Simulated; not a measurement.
# GePHO (triplet): PBE, r2SCAN, PBE0, B3LYP, wB97M-V, B2PLYP over vertical spin and charge gaps, cc-pVDZ, part 2 of 3

Gaussian basis; cc-pVDZ, all electrons in the functionals, frozen cores in the correlation of double hybrids and RPA. The steps go on from the part before.

## (14) PBE0, charge 0, quintet

The input, in.yaml:

```yaml
crystal:
  periodic: [false, false, false]
  atoms:
    - {symbol: Ge, position_ang: [0.000000, -0.042614, 1.059894]}
    - {symbol: O, position_ang: [0.000000, 0.574218, -0.638584]}
    - {symbol: P, position_ang: [0.000000, -0.227192, -2.061619]}
    - {symbol: H, position_ang: [0.000000, 0.937911, -2.894664]}
basis:
  gaussian: {orbitals: cc-pVDZ}
magnetization: {spin_polarized: true, initial_magnetization: 4}
hamiltonian: {xc: {name: PBE0}}
output: {forces: true, orbitals: {seedname: orbitals}}
```

Launch:

```console
dft run in.yaml --threads 1 --pin off --events-out ev --progress --plain --max-ram 4096MiB --backend cpu
```

Output:

```text
Functional definition: PBE0
  name "PBE0"
  cite "Adamo & Barone, J. Chem. Phys. 110, 6158 (1999) doi:10.1063/1.478522"
  cite "Perdew, Burke & Ernzerhof, Phys. Rev. Lett. 77, 3865 (1996) doi:10.1103/PhysRevLett.77.3865"
  parent pbe
  parameter a = 0.25
  parameter kappa = 0.804
  parameter beta = 0.06672455060314922
  exchange = (1 - a)*pbe_x(kappa = kappa, mu = beta*pi^2/3) + a*exact_x
  correlation = pbe_c(beta = beta)
692 factors; integrals over basis functions are off by at most 1.4e-3 eV
mean field evaluation 1: about -67847.2005 eV, gradient 2.9e1 eV
mean field evaluation 2: about -67810.4582 eV, gradient 8.4e1 eV
mean field evaluation 4: about -67850.5371 eV, gradient 1.0e1 eV
mean field evaluation 8: about -67851.4507 eV, gradient 1.1e0 eV
mean field evaluation 16: about -67851.5512 eV, gradient 3.1e-3 eV
mean field -67851.55121209 eV, -2493.4985156109 hartree, gradient 4.6e-5 eV, S^2 6.009969; 2 other end points of the search recorded, 0 dependent functions left out
the calculation of the forces begins
reference -67851.55123563 eV, -2493.4985164760 hartree; 30, 26 occupied and 34, 38 virtual orbitals, 692 factors
Total energy: -67851.55123563 eV, -2493.4985164760 hartree
Atom 0 at     0.000000    -0.042614     1.059894 Å, force    -0.000000    -1.298141     2.654118 eV/Å
Atom 1 at     0.000000     0.574218    -0.638584 Å, force    -0.000000     1.911122    -2.782009 eV/Å
Atom 2 at     0.000000    -0.227192    -2.061619 Å, force     0.000000    -1.003932     0.058039 eV/Å
Atom 3 at     0.000000     0.937911    -2.894664 Å, force     0.000000     0.390950     0.069852 eV/Å
Dipole moment:    -0.000000     0.063016    -0.566397 e Å
```

Run time: 3.9 s. Hardware: 1 thread of AMD EPYC 7R13, shared host; peak memory 0.26 GiB.

From the report: ⟨S²⟩ of the determinant 6.010 (pure quintet: 6.00).

From charge 0, triplet: +81.9 kcal/mol.

## (15) PBE0, charge 1, doublet

Edit in.yaml of step 14 so:

```diff
@@ -9,4 +9,5 @@
   gaussian: {orbitals: cc-pVDZ}
-magnetization: {spin_polarized: true, initial_magnetization: 4}
+total_charge: 1
+magnetization: {spin_polarized: true, initial_magnetization: 1}
 hamiltonian: {xc: {name: PBE0}}
-output: {forces: true, orbitals: {seedname: orbitals}}
+output: {orbitals: {seedname: orbitals}}
```

The command is unchanged.

Output, shortened:

```text
Functional definition: PBE0
  name "PBE0"
  cite "Adamo & Barone, J. Chem. Phys. 110, 6158 (1999) doi:10.1063/1.478522"
  cite "Perdew, Burke & Ernzerhof, Phys. Rev. Lett. 77, 3865 (1996) doi:10.1103/PhysRevLett.77.3865"
  parent pbe
[...]
692 factors; integrals over basis functions are off by at most 1.4e-3 eV
[...]
mean field -67848.09856410 eV, -2493.3716331379 hartree, gradient 2.5e-5 eV, S^2 0.762320; 1 other end points of the search recorded, 0 dependent functions left out
reference -67848.09858791 eV, -2493.3716340127 hartree; 28, 27 occupied and 36, 37 virtual orbitals, 692 factors
Total energy: -67848.09858791 eV, -2493.3716340127 hartree
```

Run time: 3 s. Hardware: 1 thread of AMD EPYC 7R13, shared host; peak memory 0.26 GiB.

From the report: ⟨S²⟩ of the determinant 0.762 (pure doublet: 0.75).

From charge 0, triplet: +161.5 kcal/mol.

## (16) PBE0, charge 1, quartet

Edit in.yaml of step 15 so:

```diff
@@ -10,3 +10,3 @@
 total_charge: 1
-magnetization: {spin_polarized: true, initial_magnetization: 1}
+magnetization: {spin_polarized: true, initial_magnetization: 3}
 hamiltonian: {xc: {name: PBE0}}
```

Same command.

Output, shortened:

```text
Functional definition: PBE0
  name "PBE0"
  cite "Adamo & Barone, J. Chem. Phys. 110, 6158 (1999) doi:10.1063/1.478522"
  cite "Perdew, Burke & Ernzerhof, Phys. Rev. Lett. 77, 3865 (1996) doi:10.1103/PhysRevLett.77.3865"
  parent pbe
[...]
692 factors; integrals over basis functions are off by at most 1.4e-3 eV
[...]
mean field -67845.41600667 eV, -2493.2730509703 hartree, gradient 4.5e-6 eV, S^2 3.760585; 1 other end points of the search recorded, 0 dependent functions left out
reference -67845.41603183 eV, -2493.2730518952 hartree; 29, 26 occupied and 35, 38 virtual orbitals, 692 factors
Total energy: -67845.41603183 eV, -2493.2730518952 hartree
```

It took 3.9 s on 1 thread of AMD EPYC 7R13, shared host; peak memory 0.26 GiB.

From the report: ⟨S²⟩ of the determinant 3.761 (pure quartet: 3.75).

From charge 0, triplet: +223.4 kcal/mol.

## (17) B3LYP, charge 0, triplet

Edit in.yaml of step 16 so:

```diff
@@ -9,5 +9,3 @@
   gaussian: {orbitals: cc-pVDZ}
-total_charge: 1
-magnetization: {spin_polarized: true, initial_magnetization: 3}
-hamiltonian: {xc: {name: PBE0}}
-output: {orbitals: {seedname: orbitals}}
+magnetization: {spin_polarized: true, initial_magnetization: 2}
+hamiltonian: {xc: {name: B3LYP}}
```

Launched as before.

Output, shortened:

```text
Functional definition: B3LYP
  name "B3LYP"
  cite "Stephens, Devlin, Chabalowski & Frisch, J. Phys. Chem. 98, 11623 (1994) doi:10.1021/j100096a001"
  cite "Becke, Phys. Rev. A 38, 3098 (1988) doi:10.1103/PhysRevA.38.3098"
  cite "Lee, Yang & Parr, Phys. Rev. B 37, 785 (1988) doi:10.1103/PhysRevB.37.785"
  cite "Vosko, Wilk & Nusair, Can. J. Phys. 58, 1200 (1980) doi:10.1139/p80-159"
[...]
692 factors; integrals over basis functions are off by at most 1.4e-3 eV
[...]
mean field -67869.73089729 eV, -2494.1666067196 hartree, gradient 4.7e-6 eV, S^2 2.006063; 4 other end points of the search recorded, 0 dependent functions left out
reference -67869.73111098 eV, -2494.1666145726 hartree; 29, 27 occupied and 35, 37 virtual orbitals, 692 factors
Total energy: -67869.73111098 eV, -2494.1666145726 hartree
```

Run time: 6.5 s. Hardware: 1 thread of AMD EPYC 7R13, shared host; peak memory 0.26 GiB.

From the report: ⟨S²⟩ of the determinant 2.006 (pure triplet: 2.00).

## (18) B3LYP, charge 0, singlet

Edit in.yaml of step 17 so:

```diff
@@ -9,3 +9,3 @@
   gaussian: {orbitals: cc-pVDZ}
-magnetization: {spin_polarized: true, initial_magnetization: 2}
+magnetization: {spin_polarized: true, initial_magnetization: 0}
 hamiltonian: {xc: {name: B3LYP}}
```

Launched as before.

Output, shortened:

```text
Functional definition: B3LYP
  name "B3LYP"
  cite "Stephens, Devlin, Chabalowski & Frisch, J. Phys. Chem. 98, 11623 (1994) doi:10.1021/j100096a001"
  cite "Becke, Phys. Rev. A 38, 3098 (1988) doi:10.1103/PhysRevA.38.3098"
  cite "Lee, Yang & Parr, Phys. Rev. B 37, 785 (1988) doi:10.1103/PhysRevB.37.785"
  cite "Vosko, Wilk & Nusair, Can. J. Phys. 58, 1200 (1980) doi:10.1139/p80-159"
[...]
692 factors; integrals over basis functions are off by at most 1.4e-3 eV
[...]
mean field -67869.70396881 eV, -2494.1656171163 hartree, gradient 4.9e-6 eV, S^2 0.991931; 14 other end points of the search recorded, 0 dependent functions left out
reference -67869.70418291 eV, -2494.1656249842 hartree; 28, 28 occupied and 36, 36 virtual orbitals, 692 factors
Total energy: -67869.70418291 eV, -2494.1656249842 hartree
```

It took 26 s on 1 thread of AMD EPYC 7R13, shared host; peak memory 0.26 GiB.

From the report: ⟨S²⟩ of the determinant 0.992 (pure singlet: 0.00). The determinant of B3LYP (⟨S²⟩ 0.99) is far from a pure spin state, so its energy mixes those of several spin states; that is harmless only where they are near-degenerate.

From charge 0, triplet: +0.6 kcal/mol.

## (19) B3LYP, charge 0, quintet

Edit in.yaml of step 18 so:

```diff
@@ -9,3 +9,3 @@
   gaussian: {orbitals: cc-pVDZ}
-magnetization: {spin_polarized: true, initial_magnetization: 0}
+magnetization: {spin_polarized: true, initial_magnetization: 4}
 hamiltonian: {xc: {name: B3LYP}}
```

Same command.

Output, shortened:

```text
Functional definition: B3LYP
  name "B3LYP"
  cite "Stephens, Devlin, Chabalowski & Frisch, J. Phys. Chem. 98, 11623 (1994) doi:10.1021/j100096a001"
  cite "Becke, Phys. Rev. A 38, 3098 (1988) doi:10.1103/PhysRevA.38.3098"
  cite "Lee, Yang & Parr, Phys. Rev. B 37, 785 (1988) doi:10.1103/PhysRevB.37.785"
  cite "Vosko, Wilk & Nusair, Can. J. Phys. 58, 1200 (1980) doi:10.1139/p80-159"
[...]
692 factors; integrals over basis functions are off by at most 1.4e-3 eV
[...]
mean field -67866.00647305 eV, -2494.0297366531 hartree, gradient 5.3e-5 eV, S^2 6.007776; 0 other end points of the search recorded, 0 dependent functions left out
reference -67866.00667471 eV, -2494.0297440640 hartree; 30, 26 occupied and 34, 38 virtual orbitals, 692 factors
Total energy: -67866.00667471 eV, -2494.0297440640 hartree
```

Run time: 2.6 s. Hardware: 1 thread of AMD EPYC 7R13, shared host; peak memory 0.26 GiB.

From the report: ⟨S²⟩ of the determinant 6.008 (pure quintet: 6.00).

From charge 0, triplet: +85.9 kcal/mol.

## (20) B3LYP, charge 1, doublet

Edit in.yaml of step 19 so:

```diff
@@ -9,3 +9,4 @@
   gaussian: {orbitals: cc-pVDZ}
-magnetization: {spin_polarized: true, initial_magnetization: 4}
+total_charge: 1
+magnetization: {spin_polarized: true, initial_magnetization: 1}
 hamiltonian: {xc: {name: B3LYP}}
```

The command is unchanged.

Output, shortened:

```text
Functional definition: B3LYP
  name "B3LYP"
  cite "Stephens, Devlin, Chabalowski & Frisch, J. Phys. Chem. 98, 11623 (1994) doi:10.1021/j100096a001"
  cite "Becke, Phys. Rev. A 38, 3098 (1988) doi:10.1103/PhysRevA.38.3098"
  cite "Lee, Yang & Parr, Phys. Rev. B 37, 785 (1988) doi:10.1103/PhysRevB.37.785"
  cite "Vosko, Wilk & Nusair, Can. J. Phys. 58, 1200 (1980) doi:10.1139/p80-159"
[...]
692 factors; integrals over basis functions are off by at most 1.4e-3 eV
[...]
mean field -67862.82902233 eV, -2493.9129674929 hartree, gradient 3.3e-5 eV, S^2 0.758784; 4 other end points of the search recorded, 0 dependent functions left out
reference -67862.82923419 eV, -2493.9129752788 hartree; 28, 27 occupied and 36, 37 virtual orbitals, 692 factors
Total energy: -67862.82923419 eV, -2493.9129752788 hartree
```

Wall time 4.6 s (1 thread of AMD EPYC 7R13, shared host); peak memory 0.26 GiB.

From the report: ⟨S²⟩ of the determinant 0.759 (pure doublet: 0.75).

From charge 0, triplet: +159.2 kcal/mol.

## (21) B3LYP, charge 1, quartet

Edit in.yaml of step 20 so:

```diff
@@ -10,3 +10,3 @@
 total_charge: 1
-magnetization: {spin_polarized: true, initial_magnetization: 1}
+magnetization: {spin_polarized: true, initial_magnetization: 3}
 hamiltonian: {xc: {name: B3LYP}}
```

Same command.

Output, shortened:

```text
Functional definition: B3LYP
  name "B3LYP"
  cite "Stephens, Devlin, Chabalowski & Frisch, J. Phys. Chem. 98, 11623 (1994) doi:10.1021/j100096a001"
  cite "Becke, Phys. Rev. A 38, 3098 (1988) doi:10.1103/PhysRevA.38.3098"
  cite "Lee, Yang & Parr, Phys. Rev. B 37, 785 (1988) doi:10.1103/PhysRevB.37.785"
  cite "Vosko, Wilk & Nusair, Can. J. Phys. 58, 1200 (1980) doi:10.1139/p80-159"
[...]
692 factors; integrals over basis functions are off by at most 1.4e-3 eV
[...]
mean field -67860.01603487 eV, -2493.8095921104 hartree, gradient 1.1e-5 eV, S^2 3.758450; 1 other end points of the search recorded, 0 dependent functions left out
reference -67860.01624935 eV, -2493.8095999927 hartree; 29, 26 occupied and 35, 38 virtual orbitals, 692 factors
Total energy: -67860.01624935 eV, -2493.8095999927 hartree
```

Wall time 3.2 s (1 thread of AMD EPYC 7R13, shared host); peak memory 0.26 GiB.

From the report: ⟨S²⟩ of the determinant 3.758 (pure quartet: 3.75).

From charge 0, triplet: +224.0 kcal/mol.

## (22) wB97M-V, charge 0, triplet

Edit in.yaml of step 21 so:

```diff
@@ -9,4 +9,4 @@
   gaussian: {orbitals: cc-pVDZ}
-total_charge: 1
-magnetization: {spin_polarized: true, initial_magnetization: 3}
-hamiltonian: {xc: {name: B3LYP}}
+magnetization: {spin_polarized: true, initial_magnetization: 2}
+hamiltonian: {xc: {name: wB97M-V}}
+output: {orbitals: {seedname: orbitals}}
```

The command is unchanged.

Output, shortened:

```text
Functional definition: wB97M-V
  name "wB97M-V"
  cite "Mardirossian & Head-Gordon, J. Chem. Phys. 144, 214110 (2016) doi:10.1063/1.4952647"
  cite "Becke, J. Chem. Phys. 107, 8554 (1997) doi:10.1063/1.475007"
  cite "Vydrov & Van Voorhis, J. Chem. Phys. 133, 244103 (2010) doi:10.1063/1.3521275"
  # Of w^i u^j: cxij and so on, Table III.
[...]
  gx(w, u) = 1 - cx + cx01*u + cx10*w
[...]
692 factors; integrals over basis functions are off by at most 1.4e-3 eV
175 factors; integrals over basis functions are off by at most 6.6e-6 eV
[...]
mean field -67863.78564935 eV, -2493.9481228874 hartree, gradient 4.0e-6 eV, S^2 2.004609; 1 other end points of the search recorded, 0 dependent functions left out
reference -67863.78568224 eV, -2493.9481240962 hartree; 29, 27 occupied and 35, 37 virtual orbitals, 692 factors
Total energy: -67863.78568224 eV, -2493.9481240962 hartree
```

Run time: 17 s. Hardware: 1 thread of AMD EPYC 7R13, shared host; peak memory 0.33 GiB.

From the report: ⟨S²⟩ of the determinant 2.005 (pure triplet: 2.00).

## (23) wB97M-V, charge 0, singlet

Edit in.yaml of step 22 so:

```diff
@@ -9,4 +9,4 @@
   gaussian: {orbitals: cc-pVDZ}
-magnetization: {spin_polarized: true, initial_magnetization: 2}
+magnetization: {spin_polarized: true, initial_magnetization: 0}
 hamiltonian: {xc: {name: wB97M-V}}
-output: {orbitals: {seedname: orbitals}}
+output: {forces: true, orbitals: {seedname: orbitals}}
```

Launched as before.

Output:

```text
Functional definition: wB97M-V
  name "wB97M-V"
  cite "Mardirossian & Head-Gordon, J. Chem. Phys. 144, 214110 (2016) doi:10.1063/1.4952647"
  cite "Becke, J. Chem. Phys. 107, 8554 (1997) doi:10.1063/1.475007"
  cite "Vydrov & Van Voorhis, J. Chem. Phys. 133, 244103 (2010) doi:10.1063/1.3521275"
  # Of w^i u^j: cxij and so on, Table III.
  parameter omega = 0.3/bohr
  parameter cx = 0.15
  parameter cx01 = 1.007
  parameter cx10 = 0.259
  parameter css00 = 0.443
  parameter css04 = -1.437
  parameter css10 = -4.535
  parameter css20 = -3.390
  parameter css43 = 4.278
  parameter cos00 = 1.000
  parameter cos10 = 1.358
  parameter cos20 = 2.924
  parameter cos21 = -8.812
  parameter cos60 = -1.390
  parameter cos61 = 9.142
  parameter b = 6.0
  parameter c = 0.01
  gx(w, u) = 1 - cx + cx01*u + cx10*w
  gss(w, u) = css00 + css04*u^4 + css10*w + css20*w^2 + css43*w^4*u^3
  gos(w, u) = cos00 + cos10*w + (cos20 + cos21*u)*w^2 + (cos60 + cos61*u)*w^6
  exchange = spin_sum(e_x_unif_sr(omega)*gx(b97_w, b97_u_x)) + cx*exact_x_sr(omega) + exact_x_lr(omega)
  correlation = spin_sum(e_c_pw_mod_same_spin*gss(b97_w, b97_u_same))
      + integral(e_c_pw_mod_opposite_spin*gos(b97_w_opposite, b97_u_opposite)) + vv10(b, c)
692 factors; integrals over basis functions are off by at most 1.4e-3 eV
175 factors; integrals over basis functions are off by at most 6.6e-6 eV
mean field evaluation 1: about -67855.5044 eV, gradient 3.3e1 eV
mean field evaluation 2: about -67817.4003 eV, gradient 9.3e1 eV
mean field evaluation 4: about -67862.7215 eV, gradient 6.1e0 eV
mean field evaluation 8: about -67863.0266 eV, gradient 2.8e-1 eV
mean field evaluation 16: about -67863.0709 eV, gradient 3.2e-4 eV
mean field evaluation 32: about -67863.7179 eV, gradient 8.0e-2 eV
mean field evaluation 64: about -67863.7623 eV, gradient 1.1e-1 eV
mean field evaluation 96: about -67863.7606 eV, gradient 7.2e-2 eV
mean field -67863.76265309 eV, -2493.9472777905 hartree, gradient 1.5e-6 eV, S^2 1.004203; 5 other end points of the search recorded, 0 dependent functions left out
the calculation of the forces begins
reference -67863.76268609 eV, -2493.9472790034 hartree; 28, 28 occupied and 36, 36 virtual orbitals, 692 factors
Total energy: -67863.76268609 eV, -2493.9472790034 hartree
Atom 0 at     0.000000    -0.042614     1.059894 Å, force     0.000000    -0.108850     0.311520 eV/Å
Atom 1 at     0.000000     0.574218    -0.638584 Å, force    -0.000000     0.806522     0.924097 eV/Å
Atom 2 at     0.000000    -0.227192    -2.061619 Å, force    -0.000000    -0.856121    -1.130781 eV/Å
Atom 3 at     0.000000     0.937911    -2.894664 Å, force     0.000000     0.158449    -0.104836 eV/Å
Dipole moment:    -0.000000    -0.059611     0.153231 e Å
```

It took 44 s on 1 thread of AMD EPYC 7R13, shared host; peak memory 0.35 GiB.

From the report: ⟨S²⟩ of the determinant 1.004 (pure singlet: 0.00). The determinant of wB97M-V (⟨S²⟩ 1.00) is far from a pure spin state, so its energy mixes those of several spin states; that is harmless only where they are near-degenerate.

From charge 0, triplet: +0.5 kcal/mol.

## (24) wB97M-V, charge 0, quintet

Edit in.yaml of step 23 so:

```diff
@@ -9,3 +9,3 @@
   gaussian: {orbitals: cc-pVDZ}
-magnetization: {spin_polarized: true, initial_magnetization: 0}
+magnetization: {spin_polarized: true, initial_magnetization: 4}
 hamiltonian: {xc: {name: wB97M-V}}
```

The command is unchanged.

Output:

```text
Functional definition: wB97M-V
  name "wB97M-V"
  cite "Mardirossian & Head-Gordon, J. Chem. Phys. 144, 214110 (2016) doi:10.1063/1.4952647"
  cite "Becke, J. Chem. Phys. 107, 8554 (1997) doi:10.1063/1.475007"
  cite "Vydrov & Van Voorhis, J. Chem. Phys. 133, 244103 (2010) doi:10.1063/1.3521275"
  # Of w^i u^j: cxij and so on, Table III.
  parameter omega = 0.3/bohr
  parameter cx = 0.15
  parameter cx01 = 1.007
  parameter cx10 = 0.259
  parameter css00 = 0.443
  parameter css04 = -1.437
  parameter css10 = -4.535
  parameter css20 = -3.390
  parameter css43 = 4.278
  parameter cos00 = 1.000
  parameter cos10 = 1.358
  parameter cos20 = 2.924
  parameter cos21 = -8.812
  parameter cos60 = -1.390
  parameter cos61 = 9.142
  parameter b = 6.0
  parameter c = 0.01
  gx(w, u) = 1 - cx + cx01*u + cx10*w
  gss(w, u) = css00 + css04*u^4 + css10*w + css20*w^2 + css43*w^4*u^3
  gos(w, u) = cos00 + cos10*w + (cos20 + cos21*u)*w^2 + (cos60 + cos61*u)*w^6
  exchange = spin_sum(e_x_unif_sr(omega)*gx(b97_w, b97_u_x)) + cx*exact_x_sr(omega) + exact_x_lr(omega)
  correlation = spin_sum(e_c_pw_mod_same_spin*gss(b97_w, b97_u_same))
      + integral(e_c_pw_mod_opposite_spin*gos(b97_w_opposite, b97_u_opposite)) + vv10(b, c)
692 factors; integrals over basis functions are off by at most 1.4e-3 eV
175 factors; integrals over basis functions are off by at most 6.6e-6 eV
mean field evaluation 1: about -67856.4086 eV, gradient 2.5e1 eV
mean field evaluation 2: about -67852.2114 eV, gradient 4.3e1 eV
mean field evaluation 4: about -67859.5703 eV, gradient 1.3e0 eV
mean field evaluation 8: about -67859.7921 eV, gradient 6.4e-1 eV
mean field evaluation 16: about -67859.8852 eV, gradient 2.0e-2 eV
mean field evaluation 32: about -67859.3628 eV, gradient 4.6e0 eV
mean field -67859.88517380 eV, -2493.8047830550 hartree, gradient 4.9e-5 eV, S^2 6.009233; 2 other end points of the search recorded, 0 dependent functions left out
the calculation of the forces begins
reference -67859.88520564 eV, -2493.8047842252 hartree; 30, 26 occupied and 34, 38 virtual orbitals, 692 factors
Total energy: -67859.88520564 eV, -2493.8047842252 hartree
Atom 0 at     0.000000    -0.042614     1.059894 Å, force     0.000000    -1.235049     2.452360 eV/Å
Atom 1 at     0.000000     0.574218    -0.638584 Å, force    -0.000000     2.214861    -2.174409 eV/Å
Atom 2 at     0.000000    -0.227192    -2.061619 Å, force    -0.000000    -1.356418    -0.512092 eV/Å
Atom 3 at     0.000000     0.937911    -2.894664 Å, force     0.000000     0.376605     0.234141 eV/Å
Dipole moment:    -0.000000     0.052226    -0.400971 e Å
```

It took 15 s on 1 thread of AMD EPYC 7R13, shared host; peak memory 0.32 GiB.

From the report: ⟨S²⟩ of the determinant 6.009 (pure quintet: 6.00).

From charge 0, triplet: +89.9 kcal/mol.

## (25) wB97M-V, charge 1, doublet

Edit in.yaml of step 24 so:

```diff
@@ -9,4 +9,5 @@
   gaussian: {orbitals: cc-pVDZ}
-magnetization: {spin_polarized: true, initial_magnetization: 4}
+total_charge: 1
+magnetization: {spin_polarized: true, initial_magnetization: 1}
 hamiltonian: {xc: {name: wB97M-V}}
-output: {forces: true, orbitals: {seedname: orbitals}}
+output: {orbitals: {seedname: orbitals}}
```

Launched as before.

Output, shortened:

```text
Functional definition: wB97M-V
  name "wB97M-V"
  cite "Mardirossian & Head-Gordon, J. Chem. Phys. 144, 214110 (2016) doi:10.1063/1.4952647"
  cite "Becke, J. Chem. Phys. 107, 8554 (1997) doi:10.1063/1.475007"
  cite "Vydrov & Van Voorhis, J. Chem. Phys. 133, 244103 (2010) doi:10.1063/1.3521275"
  # Of w^i u^j: cxij and so on, Table III.
[...]
  gx(w, u) = 1 - cx + cx01*u + cx10*w
[...]
692 factors; integrals over basis functions are off by at most 1.4e-3 eV
175 factors; integrals over basis functions are off by at most 6.6e-6 eV
[...]
mean field -67856.84320832 eV, -2493.6929928855 hartree, gradient 4.5e-5 eV, S^2 0.760033; 3 other end points of the search recorded, 0 dependent functions left out
reference -67856.84324337 eV, -2493.6929941733 hartree; 28, 27 occupied and 36, 37 virtual orbitals, 692 factors
Total energy: -67856.84324337 eV, -2493.6929941733 hartree
```

Wall time 12 s (1 thread of AMD EPYC 7R13, shared host); peak memory 0.32 GiB.

From the report: ⟨S²⟩ of the determinant 0.760 (pure doublet: 0.75).

From charge 0, triplet: +160.1 kcal/mol.

## (26) wB97M-V, charge 1, quartet

Edit in.yaml of step 25 so:

```diff
@@ -10,3 +10,3 @@
 total_charge: 1
-magnetization: {spin_polarized: true, initial_magnetization: 1}
+magnetization: {spin_polarized: true, initial_magnetization: 3}
 hamiltonian: {xc: {name: wB97M-V}}
```

The command is unchanged.

Output, shortened:

```text
Functional definition: wB97M-V
  name "wB97M-V"
  cite "Mardirossian & Head-Gordon, J. Chem. Phys. 144, 214110 (2016) doi:10.1063/1.4952647"
  cite "Becke, J. Chem. Phys. 107, 8554 (1997) doi:10.1063/1.475007"
  cite "Vydrov & Van Voorhis, J. Chem. Phys. 133, 244103 (2010) doi:10.1063/1.3521275"
  # Of w^i u^j: cxij and so on, Table III.
[...]
  gx(w, u) = 1 - cx + cx01*u + cx10*w
[...]
692 factors; integrals over basis functions are off by at most 1.4e-3 eV
175 factors; integrals over basis functions are off by at most 6.6e-6 eV
[...]
mean field -67854.02131979 eV, -2493.5892903947 hartree, gradient 4.8e-6 eV, S^2 3.758850; 1 other end points of the search recorded, 0 dependent functions left out
reference -67854.02135334 eV, -2493.5892916278 hartree; 29, 26 occupied and 35, 38 virtual orbitals, 692 factors
Total energy: -67854.02135334 eV, -2493.5892916278 hartree
```

It took 17 s on 1 thread of AMD EPYC 7R13, shared host; peak memory 0.33 GiB.

From the report: ⟨S²⟩ of the determinant 3.759 (pure quartet: 3.75).

From charge 0, triplet: +225.2 kcal/mol.

[end of part 2 of 3]
